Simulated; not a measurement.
# LiFePO4: relaxing cell and atoms

Aim: for LiFePO4, one run (relaxing cell and atoms).

Method: DFT PBE, scalar-relativistic, plane waves, PAW.

## (1) Starting point

It takes space group Pnma (No. 62, orthorhombic). The conventional cell has a = 10.324 Å, b = 6.006 Å, c = 4.690 Å, α = 90.00°, β = 90.00°, γ = 90.00°. Li (site symmetry -1) has 6 O at 2.09 to 2.19 Å and 2 P at 2.66 Å as nearest neighbours. Fe (site symmetry m) is surrounded by 6 O at 2.06 to 2.25 Å. Around P (site symmetry m) lie 4 O at 1.52 to 1.55 Å. O (site symmetry m) is surrounded by 1 P at 1.52 Å and 2 Li at 2.17 Å and 1 Fe at 2.20 Å. Around O (site symmetry m) lie 1 P at 1.54 Å and 2 Li at 2.09 Å and 1 Fe at 2.11 Å. O (site symmetry 1) has 1 P at 1.55 Å and 2 Fe at 2.06 to 2.25 Å and 1 Li at 2.19 Å as nearest neighbours.

As a file:

```cif
data_structure
_symmetry_space_group_name_H-M 'Pnma'
_symmetry_Int_Tables_number 62
_cell_length_a 10.3244
_cell_length_b 6.0064
_cell_length_c 4.6901
_cell_angle_alpha 90.000
_cell_angle_beta 90.000
_cell_angle_gamma 90.000
_cell_volume 290.84
loop_
_atom_site_label
_atom_site_type_symbol
_atom_site_symmetry_multiplicity
_atom_site_Wyckoff_symbol
_atom_site_fract_x
_atom_site_fract_y
_atom_site_fract_z
_atom_site_occupancy
Li1 Li 4 a 0.00000 0.00000 0.00000 1
Fe1 Fe 4 c 0.28221 0.25000 0.97472 1
P1 P 4 c 0.09486 0.25000 0.41827 1
O1 O 4 c 0.09697 0.25000 0.74260 1
O2 O 4 c 0.45720 0.25000 0.20584 1
O3 O 8 d 0.16557 0.04656 0.28492 1
```

The structure rests on an entry of the Crystallography Open Database; cell or positions may have been set otherwise for this series.

## (2) Relaxing cell and atoms: LiFePO4, moments +−+−

File input.yaml:

```yaml
crystal:
  lattice:
    - [10.3244, 0.0, 0.0]
    - [0.0, 6.0064, 0.0]
    - [0.0, 0.0, 4.6901]
  atoms:
    - { symbol: Li, position: [0.0, 0.0, 0.0] }
    - { symbol: Li, position: [0.5, 0.0, 0.5] }
    - { symbol: Li, position: [0.5, 0.5, 0.5] }
    - { symbol: Li, position: [0.0, 0.5, 0.0] }
    - { symbol: Fe, position: [0.282211, 0.25, 0.97472], spin: 4.0 }
    - { symbol: Fe, position: [0.217789, 0.75, 0.47472], spin: -4.0 }
    - { symbol: Fe, position: [0.782211, 0.25, 0.52528], spin: 4.0 }
    - { symbol: Fe, position: [0.717789, 0.75, 0.02528], spin: -4.0 }
    - { symbol: P, position: [0.094859, 0.25, 0.41827] }
    - { symbol: P, position: [0.405141, 0.75, 0.91827] }
    - { symbol: P, position: [0.594859, 0.25, 0.08173] }
    - { symbol: P, position: [0.905141, 0.75, 0.58173] }
    - { symbol: O, position: [0.09697, 0.25, 0.7426] }
    - { symbol: O, position: [0.40303, 0.75, 0.2426] }
    - { symbol: O, position: [0.59697, 0.25, 0.7574] }
    - { symbol: O, position: [0.90303, 0.75, 0.2574] }
    - { symbol: O, position: [0.4572, 0.25, 0.20584] }
    - { symbol: O, position: [0.0428, 0.75, 0.70584] }
    - { symbol: O, position: [0.9572, 0.25, 0.29416] }
    - { symbol: O, position: [0.5428, 0.75, 0.79416] }
    - { symbol: O, position: [0.16557, 0.04656, 0.28492] }
    - { symbol: O, position: [0.33443, 0.95344, 0.78492] }
    - { symbol: O, position: [0.66557, 0.45344, 0.21508] }
    - { symbol: O, position: [0.83443, 0.54656, 0.71508] }
    - { symbol: O, position: [0.83443, 0.95344, 0.71508] }
    - { symbol: O, position: [0.66557, 0.04656, 0.21508] }
    - { symbol: O, position: [0.33443, 0.54656, 0.78492] }
    - { symbol: O, position: [0.16557, 0.45344, 0.28492] }
magnetization:
  spin_polarized: true
scf:
  occupations: { method: gaussian, width: 0.02 }
output:
  forces: true
  stress: true
  eigenvalues: true
  populations: true
  write_density: true
  write_potential: true
  elf: true
  volumetric_format: npy
hamiltonian:
  xc: pbe
kpoints:
  mp_grid: { grid: [2, 4, 4] }
relax:
  f_tol: 0.01
  adjacent_minimum: "off"
  cell: { stress_tol: 0.05 }
```

Started as:

```
> dft run input.yaml --threads 4 --pin off --max-ram 12288MiB --backend cpu --events-out ev --progress --plain --runs-dir out
```

Output:

```text
Warning: RAYON_NUM_THREADS=4 ignored (pool sized by the plan → 4); use --threads N
Engine: dft, aarch64-unknown-linux-gnu
Pseudopotentials: kind: paw
Pseudopotential: Li, paw, valence charge 3, recommended cutoff 420 eV (normal), Li.paw
Pseudopotential: Fe, paw, valence charge 16, recommended cutoff 420 eV (normal), Fe.paw
Pseudopotential: P, paw, valence charge 5, recommended cutoff 420 eV (normal), P.paw
Pseudopotential: O, paw, valence charge 6, recommended cutoff 420 eV (normal), O.paw
Functional definition: PBE
  parameter kappa = 0.804
  parameter beta = 0.06672455060314922
  exchange = pbe_x(kappa = kappa, mu = beta*pi^2/3)
  correlation = pbe_c(beta = beta)
Crystal: 28 atoms, lattice volume = 290.845 Å³
Basis set: ecut = 420 eV, 5685 PW (Γ), exchange–correlation on 144×90×64 points (8 copies of the dense FFT grid, shifted against one another)
Bands: 132, of which v1, the nominal top of the filled ones, is band 96 counted from 1 (95 counted from 0)
Symmetry: 4 space group operations
Space group: Pmc21 (ITA 26), of the structure as read, at distance tolerance 6.6e-5 Å
Magnetic group: BNS 62.443 (UNI 541), of the structure as read, at distance tolerance 6.6e-5 Å
k-points: 18 of 32
Non-local potential: Li, projectors of the file, l = 0: 3, l = 1: 2, l = 2: 1
Non-local potential: Fe, projectors of the file, l = 0: 3, l = 1: 2, l = 2: 3, l = 3: 1
Non-local potential: P, projectors of the file, l = 0: 2, l = 1: 2, l = 2: 2
Non-local potential: O, projectors of the file, l = 0: 2, l = 1: 2, l = 2: 1
PAW form: soft (Blöchl's): semilocal exchange-correlation on the pseudo side does not see the compensation charge
PAW one-centre angular grid: Li, 110 points (default); XC on 64 Gauss nodes
PAW one-centre angular grid: Fe, 590 points (default); XC on 64 Gauss nodes
PAW one-centre angular grid: P, 110 points (default); XC on 64 Gauss nodes
PAW one-centre angular grid: O, 110 points (default); XC on 64 Gauss nodes
Initial density: superposition of atomic densities (chi_scale 0.1, normalization cell, long waves kept (reshape's long-wave potential 0.17 eV rms))
Starting moments: Σ|m| = 16 μB on 4 of 28 sites
Starting magnetic order: antiferromagnet; an inversion exchanges its spin sublattices: spin-degenerate at every k-point
Initial wavefunctions: pseudopotential atomic-orbital guess
Functional: x = pbe(κ = 0.804, μ = 0.2195149727645171), c = pbe(β = 0.06672455060314922)
SCF iter   1: F=—  HF=-30870.063024 eV  |F-HF|=—  |Δ(HF+E_count)|=         —  Δρ=8.89e-2 (↑8.89e-2 ↓8.89e-2)  dr2=8.15e1  dr2_m=9.59e-1  M=0.000 μB ∫|m|=14.223 μB  β_m=0.30  ethr=3.10e-3  ⟨swp⟩=6.7  Hψ=21025  notcnv=0  defer=257
Mixer restart at iter 1: flushing history
preconditioner: auto → Kerker (q_TF=auto, 2.546 Å⁻¹)  [metal: Δε(μ)=0.003 eV  Ē_g=14.735 eV  σ=0.020 eV  W_gap=0.09  n_scr=78 (ndim 8)  ℏωp=26.8 eV  f_vac=0.000  D(μ)=65.30/eV (n_scr^D=1264)]
spin=Collinear: Kerker preconditioning applied to the charge; magnetization (m = ρ↑ − ρ↓) channel mixes plain (no charge-response kernel on spin).
SCF iter   2: F=—  HF=-30860.843116 eV  |F-HF|=—  |Δ(HF+E_count)|=    9.22e0  Δρ=4.53e-2 (↑4.53e-2 ↓4.53e-2)  dr2=2.48e1  dr2_m=5.15e-1  M=0.000 μB ∫|m|=14.849 μB  β_m=0.42  ethr=3.10e-3  ⟨swp⟩=3.0  Hψ=9452  notcnv=0  defer=1008
SCF iter   3: F=—  HF=-30857.029466 eV  |F-HF|=—  |Δ(HF+E_count)|=    3.81e0  Δρ=2.31e-2 (↑2.31e-2 ↓2.31e-2)  dr2=4.91e0  dr2_m=3.47e-1  M=0.000 μB ∫|m|=15.050 μB  β_m=0.60  ethr=3.10e-3  ⟨swp⟩=3.1  Hψ=9396  notcnv=0  defer=1002
SCF iter   4: F=—  HF=-30856.437706 eV  |F-HF|=—  |Δ(HF+E_count)|=   5.92e-1  Δρ=8.43e-3 (↑8.43e-3 ↓8.43e-3)  dr2=5.86e-1  dr2_m=7.58e-3  M=0.000 μB ∫|m|=15.255 μB  β_m=0.64  ethr=2.55e-3  ⟨swp⟩=3.1  Hψ=6459  notcnv=0  defer=1002
SCF iter   5: F=—  HF=-30856.569979 eV  |F-HF|=—  |Δ(HF+E_count)|=   1.32e-1  Δρ=4.76e-3 (↑4.76e-3 ↓4.76e-3)  dr2=1.69e-1  dr2_m=1.06e-2  M=0.000 μB ∫|m|=15.304 μB  β_m=0.82  ethr=3.05e-4  ⟨swp⟩=3.6  Hψ=8302  notcnv=0  defer=1002
[... 69 lines left out ...]
  atom  22  O      0.00070162     0.00160503     0.00180286
  atom  23  O     -0.00070304     0.00160366    -0.00180343
  atom  24  O      0.00070162    -0.00160503    -0.00180286
  atom  25  O      0.00070162     0.00160503    -0.00180286
  atom  26  O     -0.00070304    -0.00160366    -0.00180343
  atom  27  O      0.00070162    -0.00160503     0.00180286
  atom  28  O     -0.00070304     0.00160366     0.00180343
  max |Σ_I F_I| component: 2.84e-8 eV/Å
--- Stress (GPa, compression-positive) ---
       -0.007974      -0.000000       0.000000
       -0.000000      -0.020549       0.000000
        0.000000       0.000000       0.020157
  P = ⅓ Tr σ = -0.0028 GPa (-0.028 kbar)
--- Band table (eV; the first three rows and the last of 36) ---
[... 4 lines left out ...]
--- Relaxed structure (8 steps of the walk, 8 accepted, 2 SCFs on fresh bases) ---
  F+E_penalty+E_count = -30856.82531788 eV   max|allowed force component| = 3.952e-3 eV/Å   (the final SCF, on the basis selected at the relaxed cell)
  cell:  # Å, volume = 297.7257 Å³
    - [10.412965801848621, -1.1254240290917079e-32, -4.651752653579059e-33]
    - [-6.547350827492575e-33, 6.042069598827018, 4.967556915395984e-18]
    - [-2.1131673628056975e-33, 3.878918934619524e-18, 4.732123770027322]
  atoms:
    - { symbol: Li, position: [-3.719363428472228e-8, 4.090730230849905e-9, 3.7145653701684945e-8] }
    - { symbol: Li, position: [0.49999996280636566, 4.090730230849941e-9, 0.4999999628543464] }
    - { symbol: Li, position: [0.49999996280636566, 0.4999999959092697, 0.4999999628543464] }
    - { symbol: Li, position: [-3.719363428472226e-8, 0.4999999959092697, 3.714565370168503e-8] }
    - { symbol: Fe, position: [0.2830978903964234, 0.25, 0.977450717398114] }
    - { symbol: Fe, position: [0.21690210364479268, 0.7500000000000001, 0.4774508760734943] }
    - { symbol: Fe, position: [0.7830978903964235, 0.25, 0.5225492826018862] }
    - { symbol: Fe, position: [0.7169021036447927, 0.7500000000000001, 0.022549123926505796] }
    - { symbol: P, position: [0.09607664649659499, 0.25, 0.42341704248109224] }
    - { symbol: P, position: [0.40392336115470306, 0.7500000000000001, 0.9234168287344393] }
    - { symbol: P, position: [0.5960766464965951, 0.25, 0.07658295751890778] }
    - { symbol: P, position: [0.9039233611547034, 0.7500000000000001, 0.5765831712655608] }
    - { symbol: O, position: [0.09564934302840057, 0.25, 0.7483566142438671] }
    - { symbol: O, position: [0.404350649570449, 0.7500000000000001, 0.24835651007306783] }
    - { symbol: O, position: [0.5956493430284007, 0.25, 0.7516433857561331] }
    - { symbol: O, position: [0.9043506495704491, 0.7500000000000001, 0.25164348992693225] }
    - { symbol: O, position: [0.45858732050259526, 0.25, 0.2064541290204966] }
    - { symbol: O, position: [0.04141270503638774, 0.7500000000000001, 0.706454215271203] }
    - { symbol: O, position: [0.9585873205025953, 0.25, 0.2935458709795033] }
    - { symbol: O, position: [0.5414127050363877, 0.7500000000000001, 0.7935457847287972] }
    - { symbol: O, position: [0.16791840196852223, 0.04512723075788117, 0.2909200371100975] }
    - { symbol: O, position: [0.3320816253099388, 0.9548727837887089, 0.7909198711780757] }
    - { symbol: O, position: [0.6679184019685221, 0.4548727692421188, 0.2090799628899025] }
    - { symbol: O, position: [0.8320816253099386, 0.5451272162112912, 0.7090801288219245] }
    - { symbol: O, position: [0.8320816253099386, 0.9548727837887089, 0.7090801288219245] }
    - { symbol: O, position: [0.6679184019685221, 0.04512723075788117, 0.2090799628899025] }
    - { symbol: O, position: [0.3320816253099388, 0.5451272162112912, 0.7909198711780757] }
    - { symbol: O, position: [0.16791840196852223, 0.4548727692421188, 0.2909200371100975] }
--- Löwdin populations: 28 sites ---
  site symbol       q [e]    m [muB]
     0     Li      2.2683    -0.0000
     1     Li      2.2683    -0.0000
     2     Li      2.2683    -0.0000
     3     Li      2.2683    -0.0000
     4     Fe     14.7556     3.5859
     5     Fe     14.7556    -3.5859
     6     Fe     14.7556     3.5859
     7     Fe     14.7556    -3.5859
     8      P      2.9199     0.0017
     9      P      2.9199    -0.0017
    10      P      2.9199     0.0017
    11      P      2.9199    -0.0017
    12      O      6.8813     0.0398
    13      O      6.8813    -0.0398
    14      O      6.8813     0.0398
    15      O      6.8813    -0.0398
    16      O      6.9025     0.0496
    17      O      6.9025    -0.0496
    18      O      6.9025     0.0496
    19      O      6.9025    -0.0496
    20      O      6.8752    -0.0304
    21      O      6.8752     0.0304
    22      O      6.8752    -0.0304
    23      O      6.8752     0.0304
    24      O      6.8752     0.0304
    25      O      6.8752    -0.0304
    26      O      6.8752     0.0304
    27      O      6.8752    -0.0304
  spilling = 0.010875 (of n_electrons = 192.000000)
```

Wall time 13 min (4 threads of Arm Neoverse V1, shared host); peak memory 1.8 GiB.

Step by step:

```
step  energy from step 1 (eV/cell)  largest force component (eV/Å)  pressure (GPa)  volume (Å³)
   1                        0.0000                          0.8219            5.25       290.84
   2                       -0.1031                          0.4735            2.72       294.09
   3                       -0.1477                          0.0831            0.03       297.08
   4                       -0.1492                          0.0415           -0.09       297.16
   5                       -0.1504                          0.0167           -0.08       297.21
   6                       -0.1509                          0.0071            0.00       297.10
   7                       -0.1799                          0.0071            0.18       297.10
   8                       -0.1774                          0.0123           -0.01       297.77
   9                       -0.1776                          0.0039           -0.01       297.73
  10                       -0.1797                          0.0040            0.00       297.73
```

Step 1 is the start. Steps 7, 10 each repeat the geometry before them on a plane-wave basis chosen anew, so the energy can jump there without any move.

|  | before | after | change |
| --- | --- | --- | --- |
| a (Å) | 10.324 | 10.413 | +0.9 % |
| b (Å) | 6.006 | 6.042 | +0.6 % |
| c (Å) | 4.690 | 4.732 | +0.9 % |
| volume (Å³/atom) | 10.39 | 10.63 | +2.4 % |
| shortest distance (Å) | 1.521 | 1.538 | +1.1 % |
| space group (0.01 Å) | Pnma | Pnma | same |

By site:

| atom | moment in the atom's sphere (μB) | Löwdin electrons |
| --- | --- | --- |
| Li1 | 0.00 | 2.27 |
| Li2 | 0.00 | 2.27 |
| Li3 | 0.00 | 2.27 |
| Li4 | 0.00 | 2.27 |
| Fe5 | 3.30 | 14.76 |
| Fe6 | -3.30 | 14.76 |
| Fe7 | 3.30 | 14.76 |
| Fe8 | -3.30 | 14.76 |
| P9 | 0.00 | 2.92 |
| P10 | 0.00 | 2.92 |
| P11 | 0.00 | 2.92 |
| P12 | 0.00 | 2.92 |
| O13 | 0.03 | 6.88 |
| O14 | -0.03 | 6.88 |
| O15 | 0.03 | 6.88 |
| O16 | -0.03 | 6.88 |
| O17 | 0.03 | 6.90 |
| O18 | -0.03 | 6.90 |
| O19 | 0.03 | 6.90 |
| O20 | -0.03 | 6.90 |
| O21 | -0.01 | 6.88 |
| O22 | 0.01 | 6.88 |
| O23 | -0.01 | 6.88 |
| O24 | 0.01 | 6.88 |
| O25 | 0.01 | 6.88 |
| O26 | -0.01 | 6.88 |
| O27 | 0.01 | 6.88 |
| O28 | -0.01 | 6.88 |

The Löwdin counts miss 2.09 of the 192 electrons, which the atomic orbitals do not span, so they are no charges.

Density in a lattice plane of the grid's cell (edges 10.41 and 4.73 Å, at 0.250 of the third edge), which holds Fe and P and O.

Ten even steps from ' ' (0.01 e/Å³) to '@' (29.74 e/Å³):
```
            ::==..                              
    ....                    ....                
    ....                    ....                
                                    ::==..      
                                    ++@@::      
                                      ..        
..                    ..                    ..::
                    ..::..                    ..
              ..                                
            ++@@::                              
```
Columns run along the first of these edges and rows up along the second, over one cell in 24 and 10 even steps from the bottom left corner. Atoms in the plane (fractional): Fe at (0.28, 0.98), Fe at (0.78, 0.52), P at (0.10, 0.42), P at (0.60, 0.08), O at (0.10, 0.75), O at (0.60, 0.75), O at (0.46, 0.21), O at (0.96, 0.29).

ELF in the same plane.

Values, 6 rows by 12 columns:
```
0.62 0.80 0.67 0.38 0.17 0.04 0.37 0.67 0.68 0.10 0.05 0.01
0.36 0.68 0.69 0.10 0.05 0.01 0.60 0.80 0.66 0.39 0.17 0.04
0.41 0.13 0.31 0.04 0.01 0.11 0.04 0.13 0.10 0.72 0.55 0.32
0.74 0.09 0.34 0.07 0.06 0.82 0.79 0.14 0.11 0.13 0.14 0.81
0.79 0.15 0.11 0.13 0.14 0.81 0.72 0.06 0.33 0.07 0.06 0.81
0.04 0.12 0.09 0.72 0.55 0.32 0.42 0.13 0.31 0.04 0.00 0.11
```
Columns run along the first of these edges and rows up along the second, over one cell in 12 and 6 even steps from the bottom left corner. Atoms in the plane (fractional): Fe at (0.28, 0.98), Fe at (0.78, 0.52), P at (0.10, 0.42), P at (0.60, 0.08), O at (0.10, 0.75), O at (0.60, 0.75), O at (0.46, 0.21), O at (0.96, 0.29).

Both are smooth fields of the valence electrons: close to the nuclei they are not physical.

Spin density (up less down) in a lattice plane of the grid's cell (edges 10.41 and 4.73 Å, at 0.250 of the third edge), which holds Fe and P and O.

Values in e/Å³, 6 rows by 12 columns:
```
 0.00  0.01  0.00  0.15  0.30  0.01  0.00  0.01  0.00  0.00  0.01  0.00
 0.00  0.01  0.00  0.00  0.01  0.00  0.00  0.01  0.00  0.15  0.30  0.01
 0.00  0.00  0.00  0.00  0.00  0.00  0.00  0.00  0.01  3.21  1.34  0.00
 0.00  0.00 -0.01  0.00  0.00  0.00  0.01  0.00  0.00  0.10  0.03  0.04
 0.01  0.00  0.00  0.10  0.03  0.04  0.00  0.00 -0.01  0.00  0.00  0.00
 0.00  0.00  0.01  3.13  1.43  0.00  0.00  0.00  0.00  0.00  0.00  0.00
```
Columns run along the first of these edges and rows up along the second, over one cell in 12 and 6 even steps from the bottom left corner. Atoms in the plane (fractional): Fe at (0.28, 0.98), Fe at (0.78, 0.52), P at (0.10, 0.42), P at (0.60, 0.08), O at (0.10, 0.75), O at (0.60, 0.75), O at (0.46, 0.21), O at (0.96, 0.29).

The highest ELF values outside the cores: 0.87 in the shell around O, 0.7 Å from O; 0.87 on the O–Li line, 0.7 Å from O; 0.87 beside O, off the lines to its neighbours, 0.6 Å from O.

## (3) Summary of results

```
step  volume (Å³/atom)  pressure (GPa)  energy (eV)  gap on the mesh (eV)  moment (μB/cell)  largest site moment (μB)    time
   2             10.63             0.0   -30856.825                  0.50              0.00                      3.30  13 min
```

```
            quantity                                                                       value
relaxed cell, step 2  a = 10.413 Å, b = 6.042 Å, c = 4.732 Å, α = 90.00°, β = 90.00°, γ = 90.00°
```

What this shows: Other magnetic orders or occupations could lie lower; they were not searched in full.

These are semilocal Kohn-Sham gaps, which aren't the measured quantity. Such gaps usually fall short of the measured ones.
